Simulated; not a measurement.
# Hf2Zn(001) (I4/mmm bulk, slab 9 Å thick): relaxation and tunnelling images

The task: relax Hf2Zn(001) (I4/mmm bulk, slab 9 Å thick) and compute the vacuum tail of its states by energy, as an STM tip samples it.

Method: DFT PBEsol, scalar-relativistic, plane waves, PAW.

## (1) The system as given

Symmetry: P4mm, No. 99, tetragonal system. The conventional cell has a = 3.224 Å, b = 3.224 Å, c = 29.426 Å, α = 90.00°, β = 90.00°, γ = 90.00°. Around Hf (site symmetry 4mm) lie 8 Hf at 3.06 to 3.22 Å. Hf (site symmetry 4mm) is surrounded by 4 Zn at 2.89 Å and 8 Hf at 3.06 to 3.22 Å. Zn (site symmetry 4mm) is surrounded by 8 Hf at 2.89 Å and 4 Zn at 3.22 Å. Around Zn (site symmetry 4mm) lie 4 Hf at 2.89 Å and 4 Zn at 3.22 Å.

Structure file:

```xyz
6
Lattice="3.2245 0.0000 0.0000 0.0000 3.2245 0.0000 0.0000 0.0000 29.4261" Properties=species:S:1:pos:R:3 pbc="T T T"
Hf    1.6122    1.6122   10.0000
Hf    0.0000    0.0000   12.0472
Zn    1.6122    1.6122   13.8244
Hf    0.0000    0.0000   15.6017
Hf    1.6122    1.6122   17.6488
Zn    0.0000    0.0000   19.4261
```

Slab cut from the bulk at the bulk's listed lattice constants, lower half held.

## (2) Relaxing the atoms

Input file input.yaml:

```yaml
crystal:
  lattice:
    - [3.22446031, 0.0, 0.0]
    - [0.0, 3.22446031, 0.0]
    - [0.0, 0.0, 29.4260613076]
  atoms:
    - { symbol: Hf, position: [0.5, 0.5, 0.3398348116] }
    - { symbol: Hf, position: [0.0, 0.0, 0.4094045439] }
    - { symbol: Zn, position: [0.5, 0.5, 0.4698015146] }
    - { symbol: Hf, position: [0.0, 0.0, 0.5301984854] }
    - { symbol: Hf, position: [0.5, 0.5, 0.5997682177] }
    - { symbol: Zn, position: [0.0, 0.0, 0.6601651884] }
basis:
  ecutwfc: 420
  fft_grid_basis: typed
kpoints:
  mp_grid: { grid: [8, 8, 1] }
hamiltonian:
  xc: pbesol
scf:
  occupations: { method: gaussian, width: 0.1 }
output:
  forces: true
  eigenvalues: true
efield:
  axis: 3
  dipole_correction: true
  ramp_width: 0.04
relax:
  adjacent_minimum: "off"
  f_tol: 0.04
  max_steps: 40
  constraints: [{ sites: [0, 1, 2] }]
```

Started as:

```
> dft run input.yaml --threads 1 --pin off --max-ram 2211MiB --backend cpu --events-out ev --progress --plain --runs-dir out
```

Standard output, shortened:

```text
Warning: RAYON_NUM_THREADS=1 ignored (pool sized by the plan → 1); use --threads N
[...]
Pseudopotentials: kind: paw
Pseudopotential: Hf, paw, valence charge 26, recommended cutoff 420 eV (normal), Hf.paw
Pseudopotential: Zn, paw, valence charge 12, recommended cutoff 420 eV (normal), Zn.paw
Functional definition: PBEsol
[...]
Crystal: 6 atoms, lattice volume = 305.947 Å³
Basis set: ecut = 420 eV, 5979 PW (Γ), exchange–correlation on 48×48×400 points (8 copies of the dense FFT grid, shifted against one another)
Bands: 77, of which v1, the nominal top of the filled ones, is band 64 counted from 1 (63 counted from 0)
Symmetry: 8 space group operations
Space group: P4mm (ITA 99), of the structure as read, at distance tolerance 6.7e-5 Å
k-points: 15 of 64
[...]
SCF iter   1: F=—  HF=-68952.674635 eV  |F-HF|=—  |Δ(HF+E_count)|=         —  Δρ=5.46e-3  dr2=3.19e0  ethr=1.77e-3  p=-0.002 e·Å  D=-1.04e-3 V/Å  ΔV_dip=0.03 eV  dr2_dipole=1.15e0  V_vac-E_F(+/−)=3.96/3.93 eV  ⟨swp⟩=7.3  Hψ=4265  notcnv=0
[...]
relax step   1: F+E_penalty+E_count = -68952.62296143 eV  Δ(F+E_penalty+E_count) = +0.000e0 eV  max|allowed force component| = 3.693e-1 eV/Å  Δτ_max = 0.0000 Å  (8 SCF iters, dr2 threshold 4.00e-5 eV, accepted)
[...]
relax step   3: F+E_penalty+E_count = -68952.64359025 eV  Δ(F+E_penalty+E_count) = -2.032e-2 eV  max|allowed force component| = 9.063e-2 eV/Å  Δτ_max = 0.0584 Å  (7 SCF iters, dr2 threshold 2.09e-5 eV, accepted)
[...]
relax step   4: F+E_penalty+E_count = -68952.64474746 eV  Δ(F+E_penalty+E_count) = -1.157e-3 eV  max|allowed force component| = 1.076e-2 eV/Å  Δτ_max = 0.0245 Å  (8 SCF iters, accepted)
SCF converged after 8 iterations
Free energy (F): -68952.644747 eV
[...]
E sigma→0 (E₀):  -68952.624404 eV
Entropy (-TS):   -0.040688 eV (-6.781 meV/atom)
Fermi energy:    4.467715 eV
Dipole field:    D = 0.001337 V/Å  (p = 0.002260 e·Å, saw-weighted, corrected)
Work function:   Φ+ = 3.9380 eV   Φ− = 3.9774 eV
Levels:          The Fermi level and band energies are counted from a zero that moves with the ramp; work functions are not
[...]
--- Forces (eV/Å), atoms counted from 1 ---
  atom   1  Hf    -0.00000000     0.00000000     0.77145202
  atom   2  Hf    -0.00000000     0.00000000    -0.63693776
  atom   3  Zn     0.00000000     0.00000000    -0.13705677
  atom   4  Hf     0.00000000     0.00000000    -0.00561481
  atom   5  Hf     0.00000000     0.00000000     0.01076336
  atom   6  Zn    -0.00000000     0.00000000    -0.00257263
[...]
--- Band table (eV; the first three rows and the last of 15) ---
[...]
--- Relaxed structure (4 steps of the walk, 4 accepted, 0 SCFs on fresh bases) ---
  F+E_penalty+E_count = -68952.64474746 eV   max|allowed force component| = 1.076e-2 eV/Å
  atoms:
    - { symbol: Hf, position: [0.5, 0.5, 0.3398348116] }
    - { symbol: Hf, position: [0.0, 0.0, 0.4094045439] }
    - { symbol: Zn, position: [0.5, 0.5, 0.4698015146] }
    - { symbol: Hf, position: [-6.43950621706517e-35, 0.0, 0.5277508836614349] }
    - { symbol: Hf, position: [0.5, 0.5, 0.5983467356796428] }
    - { symbol: Zn, position: [-3.3410771387091754e-34, 0.0, 0.6560545905707678] }
```

Run time: 3 min. Hardware: 1 thread of Arm Neoverse V1, shared host; peak memory 0.63 GiB.

The steps of the relaxation:

```csv
step,energy from step 1 (eV/cell),largest force component (eV/Å)
1,0.0000,0.3693
2,-0.0003,0.5784
3,-0.0206,0.0906
4,-0.0218,0.0108
```

Step 1 is the start.

The cell repeats along c, and a dipole correction in the vacuum removes the field between the copies.

Atoms 1, 2, 3 (counted from 1; the input counts from 0) are held at their places.

Read from this run: work function 3.94 eV (top face), 3.98 eV (bottom face).

## (3) Densities by energy window

The windows are in eV from the zero of bias; a denser mesh resolves them.

Input file input.yaml:

```yaml
crystal:
  lattice:
    - [3.22446031, 0.0, 0.0]
    - [0.0, 3.22446031, 0.0]
    - [0.0, 0.0, 29.4260613076]
  atoms:
    - { symbol: Hf, position: [0.5, 0.5, 0.3398348116] }
    - { symbol: Hf, position: [0.0, 0.0, 0.4094045439] }
    - { symbol: Zn, position: [0.5, 0.5, 0.4698015146] }
    - { symbol: Hf, position: [0.0, 0.0, 0.5277508837] }
    - { symbol: Hf, position: [0.5, 0.5, 0.5983467357] }
    - { symbol: Zn, position: [0.0, 0.0, 0.6560545906] }
basis:
  ecutwfc: 420
  fft_grid_basis: typed
kpoints:
  mp_grid: { grid: [18, 18, 1] }
hamiltonian:
  xc: pbesol
scf:
  occupations: { method: gaussian, width: 0.1 }
output:
  forces: true
  eigenvalues: true
  band_densities:
    - { e_range: [-2.0, -1.0] }
    - { e_range: [-1.0, -0.5] }
    - { e_range: [-0.5, -0.25] }
    - { e_range: [-0.25, 0.0] }
    - { e_range: [0.0, 0.25] }
    - { e_range: [0.25, 0.5] }
    - { e_range: [0.5, 1.0] }
    - { e_range: [1.0, 1.5] }
  band_residual_tolerance: 1.0e-05
  write_potential: true
  elf: true
  write_density: true
  volumetric_format: npy
efield:
  axis: 3
  dipole_correction: true
  ramp_width: 0.04
checkpoint:
  read: start.run
  write: ck
  compress: false
  write_wavefunctions: false
  write_every: 100000
```

Started as:

```
> dft run input.yaml --threads 1 --pin off --max-ram 2211MiB --backend cpu --events-out ev --progress --plain --runs-dir out
```

Standard output:

```text
Warning: RAYON_NUM_THREADS=1 ignored (pool sized by the plan → 1); use --threads N
Engine: dft, aarch64-unknown-linux-gnu
Pseudopotentials: kind: paw
Pseudopotential: Hf, paw, valence charge 26, recommended cutoff 420 eV (normal), Hf.paw
Pseudopotential: Zn, paw, valence charge 12, recommended cutoff 420 eV (normal), Zn.paw
Functional definition: PBEsol
  exchange = pbesol_x
  correlation = pbesol_c
Crystal: 6 atoms, lattice volume = 305.947 Å³
Basis set: ecut = 420 eV, 5979 PW (Γ), exchange–correlation on 48×48×400 points (8 copies of the dense FFT grid, shifted against one another)
Bands: 77, of which v1, the nominal top of the filled ones, is band 64 counted from 1 (63 counted from 0)
Symmetry: 8 space group operations
Space group: P4mm (ITA 99), of the structure as read, at distance tolerance 6.7e-5 Å
k-points: 55 of 324
Non-local potential: Hf, projectors of the file, l = 0: 3, l = 1: 2, l = 2: 2, l = 3: 3
Non-local potential: Zn, projectors of the file, l = 0: 2, l = 1: 2, l = 2: 3, l = 3: 1
PAW form: soft (Blöchl's): semilocal exchange-correlation on the pseudo side does not see the compensation charge
PAW frozen core: Hf, regenerated for the run's functional, and the local potential with it (the file was generated under x = pbe(κ = 0.804, μ = 0.2195149727645171), c = pbe(β = 0.06672455060314922))
PAW frozen core: Zn, regenerated for the run's functional, and the local potential with it (the file was generated under x = pbe(κ = 0.804, μ = 0.2195149727645171), c = pbe(β = 0.06672455060314922))
PAW one-centre angular grid: Hf, 590 points (default); XC on 64 Gauss nodes
PAW one-centre angular grid: Zn, 590 points (default); XC on 64 Gauss nodes
Initial density: read from a saved state, or passed on in memory by an earlier SCF of this step, an earlier step, the calling program or the single point that the run made first
Stability of the state it starts from, as read at its close in the unpolarized treatment: not read negative (Ritz values of 1 − χ₀K, real part plus size of imaginary part, from 1.1 to 1.8, by its mixing steps under the symmetry group of the SCF that read it)
Initial wavefunctions: pseudopotential atomic-orbital guess
Functional: x = pbesol(κ = 0.804, μ = 0.12345679012345678), c = pbesol(β = 0.046)
iter 1 solved again at ethr=7.41e-6 eV; its pass at ethr=3.10e-3 eV (dr2=9.49e-3 eV) is discarded
SCF iter   1: F=—  HF=-68952.649636 eV  |F-HF|=—  |Δ(HF+E_count)|=         —  Δρ=6.56e-4  dr2=5.68e-2  ethr=7.41e-6  p=0.002 e·Å  D=1.34e-3 V/Å  ΔV_dip=-0.04 eV  dr2_dipole=3.20e-2  V_vac-E_F(+/−)=3.96/4.00 eV  ⟨swp⟩=3.0  Hψ=24525  notcnv=0
efield: sawtooth ramp at fractional position 0.9800 (handed on by an earlier solve), width 0.0400; the density the first Hamiltonian is built on has a dipole p = 0.002 e·Å; the dipole correction subtracts the counter field D = 1.34e-3 V/Å, which shifts the + side's vacuum level by -0.04 eV against the − side's; the planar-averaged density in the ramp window peaks in size at 1.6e-6 e/Å³
eigensolver tolerance schedule calibrated: the retry pair's looser diagonalisation under-reported the residual by θ = 0.83 (0.32/decade); ethr = c·dr2/N_el runs at the constant in force after the calibration composes with the one it found (an armed cap, an earlier calibration), c = 9.9e-3
preconditioner: auto → LDOS  [metal: Δε(μ)=0.016 eV  Ē_g=15.512 eV  σ=0.100 eV  W_gap=0.09  n_scr=74 (ndim 8)  ℏωp=23.3 eV  f_vac=0.572  D(μ)=7.18/eV (n_scr^D=46)  β→1.0]
SCF iter   2: F=—  HF=-68952.648690 eV  |F-HF|=—  |Δ(HF+E_count)|=   9.46e-4  Δρ=2.36e-4  dr2=7.86e-4  ethr=4.39e-6  p=-0.000 e·Å  D=-1.66e-4 V/Å  ΔV_dip=0.00 eV  dr2_dipole=1.93e-5  V_vac-E_F(+/−)=3.99/3.98 eV  ⟨swp⟩=2.0  Hψ=4731  notcnv=0
SCF iter   3: F=—  HF=-68952.648633 eV  |F-HF|=—  |Δ(HF+E_count)|=   5.67e-5  Δρ=1.09e-4  dr2=1.81e-4  ethr=6.08e-8  p=-0.001 e·Å  D=-4.12e-4 V/Å  ΔV_dip=0.01 eV  dr2_dipole=4.46e-5  V_vac-E_F(+/−)=3.99/3.98 eV  ⟨swp⟩=2.0  Hψ=7820  notcnv=0
SCF iter   4: F=—  HF=-68952.648626 eV  |F-HF|=—  |Δ(HF+E_count)|=   7.33e-6  Δρ=3.63e-5  dr2=6.09e-6  ethr=1.40e-8  p=-0.001 e·Å  D=-4.54e-4 V/Å  ΔV_dip=0.01 eV  dr2_dipole=1.09e-7  V_vac-E_F(+/−)=3.99/3.98 eV  ⟨swp⟩=2.1  Hψ=7722  notcnv=0
SCF iter   5: F=—  HF=-68952.648592 eV  |F-HF|=—  |Δ(HF+E_count)|=   3.42e-5  Δρ=2.23e-5  dr2=2.08e-6  ethr=4.72e-10  p=-0.001 e·Å  D=-4.91e-4 V/Å  ΔV_dip=0.01 eV  dr2_dipole=5.55e-8  V_vac-E_F(+/−)=4.00/3.98 eV  ⟨swp⟩=3.0  Hψ=9549  notcnv=0
SCF iter   6: F=—  HF=-68952.648592 eV  |F-HF|=—  |Δ(HF+E_count)|=   1.97e-7  Δρ=1.40e-5  dr2=1.01e-6  ethr=1.61e-10  p=-0.001 e·Å  D=-5.17e-4 V/Å  ΔV_dip=0.02 eV  dr2_dipole=9.09e-8  V_vac-E_F(+/−)=4.00/3.98 eV  ⟨swp⟩=3.0  Hψ=8661  notcnv=0
SCF iter   7: F=—  HF=-68952.648592 eV  |F-HF|=—  |Δ(HF+E_count)|=   9.54e-8  Δρ=4.36e-6  dr2=2.51e-7  ethr=7.84e-11  p=-0.001 e·Å  D=-5.33e-4 V/Å  ΔV_dip=0.02 eV  dr2_dipole=4.53e-8  V_vac-E_F(+/−)=4.00/3.98 eV  ⟨swp⟩=3.0  Hψ=7592  notcnv=0
SCF iter   8: F=-68952.648592 eV  HF=-68952.648592 eV  |F-HF|=2.08e-8  |Δ(HF+E_count)|=   6.12e-8  Δρ=2.05e-6  dr2=2.12e-8  ethr=7.74e-12  p=-0.001 e·Å  D=-5.44e-4 V/Å  ΔV_dip=0.02 eV  dr2_dipole=1.85e-10  V_vac-E_F(+/−)=4.00/3.98 eV  ⟨swp⟩=19.4  Hψ=39513  notcnv=0
SCF 1 converged in 8 iterations: F = -68952.648592 eV  dr2 = 2.12e-8
NSCF: frozen V_eff on 13 k-points
efield: sawtooth ramp at fractional position 0.9800 (kept from the solve that this one continues, or follows in the run), width 0.0400; the density the first Hamiltonian is built on has a dipole p = -0.001 e·Å; the dipole correction subtracts the counter field D = -5.44e-4 V/Å, which shifts the + side's vacuum level by +0.02 eV against the − side's; the planar-averaged density in the ramp window peaks in size at 1.6e-6 e/Å³
WARN: The output density's exchange-correlation potential varies sharply where the density is thin. Do not read a vacuum level from v_tot or v_xc, or from such a field of the output density. On a cell that repeats whose density bears no net charge and no dipole along the vacuum's axis use v_es (v_loc + v_h of the components); under efield.dipole_correction with no amplitude use v_es + v_field, which holds any external_charges[].barrier, or the levels of the report's work_function block, which leave it out; under a non-zero efield.amplitude the vacuum is tilted and has no level; on a cell that repeats and bears such a dipole with no correction it is tilted too, and efield.dipole_correction with no amplitude gives each side of its ramp a level where efield: is served; in a cell that repeats whose density bears a net charge (total_charge, or a fill off its count) it is curved and has none; of a slab under crystal.periodic whose density bears no net charge use v_es, which has a level on each side, short of where the two are joined; of another it falls or rises all the way out and has none; of a slab beside external_charges read slab_vacuum_level instead, which it has where they leave it neutral. The grid or the basis barely resolves most such structure, and the values can differ between equally converged runs; as a rule a tighter scf.convergence.dr2_threshold does not remove it. Where the density itself ripples (under the LDA too) a higher basis.ecutwfc lessens it. The files hold the spikes' plane waves up to the density's cutoff. Files: v_tot_of_output_density and the like, and their columns of v_z.tsv (output.write_potential); v_xc_of_output_density and the like, and their columns of v_comp_z.tsv (output.write_potential_components). Measured: with its Gaussian average of σ = 0.25 Å subtracted twice, the exchange-correlation potential is over 0.1 eV at 12 of the grid points where the equally averaged density (valence and model cores) is under 1e-3 e/Å³, and 0.115 eV at the most among them, at an averaged density of 2.5e-9 e/Å³. The input density's (outcome.potential() and, of a run that writes arrays, v_tot and v_xc) is over 0.1 eV, so measured, at 12 points of its own thin density, 0.128 eV at the most. See output.write_potential in the manual, Limitations
SCF converged after 8 iterations
Free energy (F): -68952.648592 eV
Harris-Foulkes:  -68952.648592 eV  (|F-HF|=2.08e-8)
Internal energy: -68952.612641 eV  (E = F + TS)
E sigma→0 (E₀):  -68952.630617 eV
Entropy (-TS):   -0.035951 eV (-5.992 meV/atom)
Fermi energy:    4.438964 eV
Dipole field:    D = -0.000529 V/Å  (p = -0.000895 e·Å, saw-weighted, corrected)
Work function:   Φ+ = 3.9950 eV   Φ− = 3.9794 eV
Levels:          The Fermi level and band energies are counted from a zero that moves with the ramp; work functions are not
--- Per-component energies (eV) ---
  E_band       = -1521.199642
  E_kinetic    = 1954.879691
  E_local      = -302596.399642  (includes V_loc(G=0)·N_el)
  E_nonlocal   = -3735.097328
  E_hartree    = 149559.698266
  E_xc         = -1460.855100
  E_vxc        = -1166.639837  (∫ρ·V_xc dr)
  E_paw        = -30800.168680  (= ΣΔE_a)
  E_vpaw       = 4902.737002  (= ΣTr[D̂ρ^β])
  E_aug_tail   = -0.000726  (compensation charges beyond the density's cutoff)
  E_efield     = 0.000000  (sawtooth field / dipole correction)
  E_vefield    = -0.026970  (∫n·V_field dr)
  E_ewald      = 118118.731801
  E_core_change = 6.599076  (= ΣΔE_core)
  E_smearing   = -0.035951  (= −TS)
  E_closure    = -0.000000  (closes the sum)
  Σ components = -68952.648592   (vs F -68952.648592, Δ=0.00e0)
--- Forces (eV/Å), atoms counted from 1 ---
  atom   1  Hf     0.00000000     0.00000000     0.77988472
  atom   2  Hf    -0.00000000     0.00000000    -0.60998767
  atom   3  Zn    -0.00000000     0.00000000    -0.13602686
  atom   4  Hf    -0.00000000     0.00000000    -0.02878160
  atom   5  Hf    -0.00000000     0.00000000    -0.00337628
  atom   6  Zn     0.00000000     0.00000000    -0.00176721
  max |Σ_I F_I| component: 5.49e-5 eV/Å
--- Band table (eV; the first three rows and the last of 55) ---
  k-point 0: bands = ["-57.7686", "-57.5319", "-57.4551", "-57.3460", "-26.5910", "-26.4118", "-26.2229", "-26.2229", "-26.0957", "-26.0957", "-26.0089", "-25.9301", "-25.8805", "-25.8805", "-25.8145", "-25.8145", "-7.7746", "-7.7492", "-7.7492", "-7.7451", "-7.7283", "-7.7033", "-7.7033", "-7.5018", "-7.4996", "-7.4996", "-7.4955", "-7.4913", "-7.4707", "-7.4707", "-7.4417", "-7.4320", "-7.4320", "-7.4290", "-7.4166", "-7.4075", "-7.4075", "-7.3254", "-7.3214", "-7.3214", "-7.3167", "-7.3096", "-7.2935", "-7.2935", "-3.6808", "-2.9315", "-2.8811", "-2.8411", "-2.8020", "-2.6445", "-2.6445", "-2.5976", "-2.5976", "-2.5753", "-2.5683", "-2.4922", "-1.1412", "0.3969", "1.6051", "2.6681", "2.6723", "2.7279", "4.4923", "4.7722", "4.9620", "5.8132", "5.8132", "6.3492", "6.3492", "6.3846", "7.1401", "7.5515", "7.7809", "7.7809", "8.2152", "8.2696", "8.3282"]
  k-point 1: bands = ["-57.7681", "-57.5311", "-57.4549", "-57.3455", "-26.5896", "-26.4100", "-26.2380", "-26.2211", "-26.1173", "-26.0932", "-25.9992", "-25.9259", "-25.8910", "-25.8810", "-25.8249", "-25.8144", "-7.7743", "-7.7497", "-7.7491", "-7.7446", "-7.7285", "-7.7044", "-7.7028", "-7.5012", "-7.5001", "-7.4988", "-7.4952", "-7.4914", "-7.4719", "-7.4707", "-7.4412", "-7.4324", "-7.4316", "-7.4286", "-7.4168", "-7.4087", "-7.4073", "-7.3249", "-7.3220", "-7.3208", "-7.3163", "-7.3099", "-7.2945", "-7.2934", "-3.6243", "-2.9251", "-2.8680", "-2.8357", "-2.7956", "-2.6683", "-2.6450", "-2.6172", "-2.5978", "-2.5729", "-2.4987", "-2.4959", "-1.0785", "0.4485", "1.6486", "2.6921", "2.7074", "2.7642", "4.4929", "4.7714", "4.9819", "5.7531", "5.8366", "6.1558", "6.3518", "6.4645", "7.0096", "7.3684", "7.5796", "7.9960", "8.1260", "8.2711", "8.4484"]
  k-point 2: bands = ["-57.7665", "-57.5288", "-57.4545", "-57.3443", "-26.5860", "-26.4056", "-26.2788", "-26.2159", "-26.1663", "-26.0859", "-25.9844", "-25.9208", "-25.9159", "-25.8826", "-25.8541", "-25.8142", "-7.7735", "-7.7511", "-7.7488", "-7.7431", "-7.7290", "-7.7074", "-7.7011", "-7.5021", "-7.4997", "-7.4967", "-7.4939", "-7.4917", "-7.4751", "-7.4707", "-7.4399", "-7.4334", "-7.4303", "-7.4273", "-7.4175", "-7.4121", "-7.4067", "-7.3238", "-7.3236", "-7.3188", "-7.3150", "-7.3106", "-7.2974", "-7.2933", "-3.4596", "-2.9082", "-2.8398", "-2.8188", "-2.7737", "-2.7039", "-2.6464", "-2.6352", "-2.5983", "-2.5859", "-2.5065", "-2.3360", "-0.8960", "0.5934", "1.7730", "2.7510", "2.8086", "2.8764", "4.4666", "4.7518", "5.0392", "5.5978", "5.9015", "5.9161", "6.3509", "6.3548", "6.9221", "7.0477", "7.2245", "7.7573", "8.2658", "8.4772", "8.6506"]
  k-point 54: bands = ["-57.7351", "-57.4870", "-57.4353", "-57.3159", "-26.5734", "-26.5734", "-26.4748", "-26.4748", "-26.4374", "-26.1493", "-26.1493", "-26.1416", "-26.1114", "-26.0979", "-26.0979", "-25.9435", "-7.7642", "-7.7642", "-7.7546", "-7.7407", "-7.7110", "-7.7067", "-7.7067", "-7.5001", "-7.4989", "-7.4989", "-7.4833", "-7.4833", "-7.4732", "-7.4565", "-7.4429", "-7.4402", "-7.4402", "-7.4232", "-7.4232", "-7.4188", "-7.4010", "-7.3287", "-7.3263", "-7.3263", "-7.3076", "-7.3076", "-7.2943", "-7.2906", "-2.9709", "-2.8259", "-2.8259", "-2.8163", "-2.7510", "-2.7510", "-2.6434", "-2.6139", "-2.3726", "-2.3455", "0.7367", "0.9411", "1.6011", "2.1532", "2.1532", "2.2237", "3.1023", "3.1023", "3.8842", "3.8842", "5.1385", "5.1385", "5.4093", "6.1396", "6.7462", "7.0784", "7.0784", "7.3039", "8.6427", "8.6427", "9.1060", "9.4609", "10.6105"]
--- Band densities, each state counted as filled ---
  window                                       electrons  max residual (eV)  cut levels
  e_range: [-2, -1]                             4.870370             3.2e-9           0
  e_range: [-1, -0.5]                           2.901235             3.5e-9           0
  e_range: [-0.5, -0.25]                        0.987654             3.2e-9           0
  e_range: [-0.25, 0]                           1.395062             4.5e-9           0
  e_range: [0, 0.25]                            1.574074             3.6e-6           0
  e_range: [0.25, 0.5]                          0.981481             2.6e-6           0
  e_range: [0.5, 1]                             2.111111             3.4e-6           0
  e_range: [1, 1.5]                             4.061728             3.4e-6           0
```

It took 4.6 min on 1 thread of Arm Neoverse V1, shared host; peak memory 1.1 GiB.

Read from this run: work function 4.00 eV (top face), 3.98 eV (bottom face).

band_densities.tsv:

```
# window	n_electrons	max_residual_ev	n_cut_levels
# fermi_ev = 4.438964
# range_zeros_ev = 4.438964
# range_zeros_ev: from where a range's energies are measured, in spin up and in spin down where the run solves two channels
e_range_-2_-1	4.870370	3.229e-9	0
e_range_-1_-0.5	2.901235	3.453e-9	0
e_range_-0.5_-0.25	0.987654	3.235e-9	0
e_range_-0.25_0	1.395062	4.470e-9	0
e_range_0_0.25	1.574074	3.605e-6	0
e_range_0.25_0.5	0.981481	2.645e-6	0
e_range_0.5_1	2.111111	3.413e-6	0
e_range_1_1.5	4.061728	3.428e-6	0
```

(Part 1 of 2 ends here.)
